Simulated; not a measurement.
# CuPd (Cmmm): cell relaxations under several functionals in Python

Wanted for CuPd (Cmmm): cell relaxations under several functionals.

Computed with an electronic-structure code, driven from Python. The levels of theory stand in the script.

### 1 Starting point

It takes space group Cmmm (No. 65, orthorhombic). Conventional cell: a = 3.035 Å, b = 4.394 Å, c = 4.188 Å, α = 90.00°, β = 90.00°, γ = 90.00°. Around Cu (site symmetry mmm) lie 4 Pd at 2.59 Å and 4 Cu at 2.67 Å. Pd (site symmetry mmm) has 4 Cu at 2.59 Å and 4 Pd at 2.67 Å as nearest neighbours.

POSCAR_cupd, read by the script:

```text
CuPd
1.0
   1.51732700   -2.19697000    0.00000000
   1.51732700    2.19697000    0.00000000
   0.00000000    0.00000000    4.18799900
Cu Pd
1 1
Direct
   0.00000000    0.00000000    0.00000000
   0.50000000    0.50000000    0.50000000
```

### 2 The code

The input, lattice_cupd.py:

```python
"""Relaxed cell of CuPd under several functionals."""

import warnings

import dft as az
from ase.io import read
import numpy as np

def edges_and_angles(cell):
    cell = np.asarray(cell)
    a, b, c = np.linalg.norm(cell, axis=1)
    cosines = cell[1] @ cell[2] / (b * c), cell[0] @ cell[2] / (a * c), cell[0] @ cell[1] / (a * b)
    return (a, b, c, *np.degrees(np.arccos(cosines)))


def main() -> None:
    warnings.simplefilter("ignore", az.DeckWarning)

    atoms = read("POSCAR_cupd", format="vasp")
    cell = az.Crystal.from_ase(atoms)

    calculation = cell.calculation()
    calculation = calculation.occupations("cold", width=50 * az.meV)
    calculation = calculation.kpoints(length=26)
    calculation = calculation.basis(420)
    calculation = calculation.relax(cell=True, force_tolerance=0.05)

    levels = [("r2scan", "d4"), ("r2scan", "none"), ("pbesol", "none")]
    print("level            a       b       c    alpha   beta  gamma  V/atom  steps")
    for name, dispersion in levels:
        seen = []
        run = calculation.functional(name, dispersion=dispersion).session().plan()
        outcome = run.execute(on_event=lambda e: seen.append(e) if e["event"] == "relax_step" else None)
        cell = outcome.lattice.cell_ang
        label = name if dispersion == "none" else f"{name}+{dispersion}"
        print("{:13s} {:7.4f} {:7.4f} {:7.4f} {:6.2f} {:6.2f} {:6.2f}".format(label, *edges_and_angles(cell)), f"{abs(np.linalg.det(cell)) / len(outcome.lattice.sites):7.3f} {len(seen):5d}")


if __name__ == "__main__":
    main()
```

### 3 The calls as engine input

The engine receives this input (first run):

```yaml
crystal:
  lattice:
    - [1.517327, -2.19697, 0.0]
    - [1.517327, 2.19697, 0.0]
    - [0.0, 0.0, 4.187999]
  atoms:
    - { symbol: Cu, position: [0.0, 0.0, 0.0] }
    - { symbol: Pd, position: [0.5, 0.5, 0.5] }
basis:
  ecutwfc: 420.0
kpoints:
  mp_grid:
    grid: [10, 10, 6]
hamiltonian:
  xc: r2scan
  dispersion: d4
scf:
  occupations:
    method: cold
    width: 0.05
relax:
  f_tol: 0.05
  cell: {}
```

### 4 The run

Started as:

```bash
python lattice_cupd.py
```

The log of the run:

```text
level            a       b       c    alpha   beta  gamma  V/atom  steps
r2scan+d4      2.6268  2.6268  4.1973  90.00  90.00 112.84  13.346     8
r2scan         2.6363  2.6363  4.2133  90.00  90.00 112.92  13.485     9
pbesol         2.6209  2.6209  4.2392  90.00  90.00 114.60  13.239    17
```

Wall time 84 s (1 thread of Intel Xeon 6975P-C (Granite Rapids), shared host); peak memory 0.59 GiB.

### 5 Inputs of later runs

The engine's inputs for the other runs:

Run 2, against run 1:

```diff
@@ -16 +16 @@
-  dispersion: d4
+  dispersion: none
```

Run 3, against run 1:

```diff
@@ -15,2 +15,2 @@
-  xc: r2scan
-  dispersion: d4
+  xc: pbesol
+  dispersion: none
```

### 6 Run by run

One row for each of the 3 runs:

```tsv
run	functional	dispersion	energy (eV/atom)	final volume (Å³/atom)	pressure (GPa)	SCF cycles in all	CPU time (s)
1	r2scan	d4	-6808.6852	13.35	0.04	59	25
2	r2scan	none	-6808.5092	13.49	0.02	71	29
3	pbesol	none	-6747.7235	13.24	0.02	100	29
```

Energies are free energies F = E - TS of the smeared occupations. Totals hang on method, basis and potentials, so only like runs compare.

### 7 How the relaxation of run 1 went

Relaxation path:

```
step  E - E(step 1) (eV/cell)  largest force component (eV/Å)  pressure (GPa)  volume (Å³)
   1                   0.0000                          0.0000           -6.98        27.92
   2                  -0.0304                          0.0000            0.85        26.55
   3                  -0.0307                          0.0000           -0.10        26.69
   4                  -0.0308                          0.0000           -0.11        26.69
   5                  -0.0317                          0.0000            0.10        26.68
   6                  -0.0317                          0.0000            0.03        26.69
   7                  -0.0317                          0.0000            0.00        26.69
   8                  -0.0297                          0.0000            0.04        26.69
```

Step 1 is the start. Step 8 repeats the geometry before it on a plane-wave basis chosen anew for that cell, so its energy need not be comparable with the rows above. The cutoff lies under the recommended one, as the log warns, so the cell and pressures carry a basis error.

Lengths and angles in the start's conventional setting:

|  | before | after | change |
| --- | --- | --- | --- |
| a (Å) | 3.035 | 2.906 | -4.2 % |
| b (Å) | 4.394 | 4.377 | -0.4 % |
| c (Å) | 4.188 | 4.197 | +0.2 % |
| volume (Å³/atom) | 13.96 | 13.35 | -4.4 % |
| shortest distance (Å) | 2.586 | 2.552 | -1.3 % |
| space group (0.01 Å) | Cmmm | Cmmm | same |

The run keeps the 8 symmetry operations of the start, so it could not have lowered the symmetry.

### 8 The relaxation of run 3, step by step

The steps of the relaxation:

| step | energy from step 1 (eV/cell) | largest force component (eV/Å) | pressure (GPa) | volume (Å³) |
| --- | --- | --- | --- | --- |
| 1 | 0.0000 | 0.0000 | -8.38 | 27.92 |
| 2 | -0.0415 | 0.0000 | 1.39 | 26.26 |
| 3 | -0.0431 | 0.0000 | -0.09 | 26.48 |
| 4 | -0.0442 | 0.0000 | -0.38 | 26.52 |
| 5 | -0.0454 | 0.0000 | -0.21 | 26.49 |
| 6 | -0.0462 | 0.0000 | -0.02 | 26.46 |
| 7 | -0.0462 | 0.0000 | 0.02 | 26.46 |
| 8 | -0.0463 | 0.0000 | 0.05 | 26.46 |
| 9 | -0.0455 | 0.0000 | -0.27 | 26.54 |
| 10 | -0.0463 | 0.0000 | -0.01 | 26.47 |
| 11 | -0.0453 | 0.0000 | 0.22 | 26.47 |
| 12 | -0.0463 | 0.0000 | 0.00 | 26.47 |
| 13 | -0.0463 | 0.0000 | -0.05 | 26.49 |
| 14 | -0.0464 | 0.0000 | 0.03 | 26.47 |
| 15 | -0.0463 | 0.0000 | -0.10 | 26.49 |
| 16 | -0.0464 | 0.0000 | 0.00 | 26.48 |
| 17 | -0.0455 | 0.0000 | 0.02 | 26.48 |

Step 1 is the start. Step 17 repeats the geometry before it on a plane-wave basis chosen anew for that cell, so its energy need not be comparable with the rows above. Steps 9, 11, 13, 15 were tried and not accepted.

Lengths and angles in the start's conventional setting:

|  | before | after | change |
| --- | --- | --- | --- |
| a (Å) | 3.035 | 2.832 | -6.7 % |
| b (Å) | 4.394 | 4.411 | +0.4 % |
| c (Å) | 4.188 | 4.239 | +1.2 % |
| volume (Å³/atom) | 13.96 | 13.24 | -5.2 % |
| shortest distance (Å) | 2.586 | 2.549 | -1.4 % |
| space group (0.01 Å) | Cmmm | Cmmm | same |

Forces and stress were held to the start's 8 operations: a distortion of lower symmetry was not tested.

### 9 Summary of results

| quantity | value |
| --- | --- |
| runs compared | 3 |
| CuPd (run 1): relaxed volume, space group | 13.35 Å³/atom, Cmmm |
| CuPd (run 2): relaxed volume, space group | 13.49 Å³/atom, Cmmm |
| CuPd (run 3): relaxed volume, space group | 13.24 Å³/atom, Cmmm |

**Reading.** Runs 1, 2: each has a cutoff under the recommended one, so what rests on them isn't a property of the system. From smallest to largest: PBEsol (13.24 Å³ an atom, -5.2 % against the start), r2SCAN+D4 (13.35 Å³ an atom, -4.4 % against the start) and r2SCAN (13.49 Å³ an atom, -3.4 % against the start). The spread is 1.9 % in volume. In run 3, over 11 moves the cell shrank by 5.2 % in volume, and the space group stayed Cmmm. Reading the output:
- The cutoff lies under the one recommended for these potentials in some of the runs.
- Spin is left out of this run.
- Forces vanish by symmetry, so the ions can't move, and the end may be a saddle.
- For a metal this k-point mesh is coarse: on a finer one energies can move by several to tens of meV an atom and pressures by half a GPa or more, differences at one mesh by less.
- Edges and angles that the script prints are those of the cell as typed, here a primitive one.
- The structure comes from a database of computed cells and needn't be a stable or known phase.
- The script silences the warnings on its input, which a real study should read.
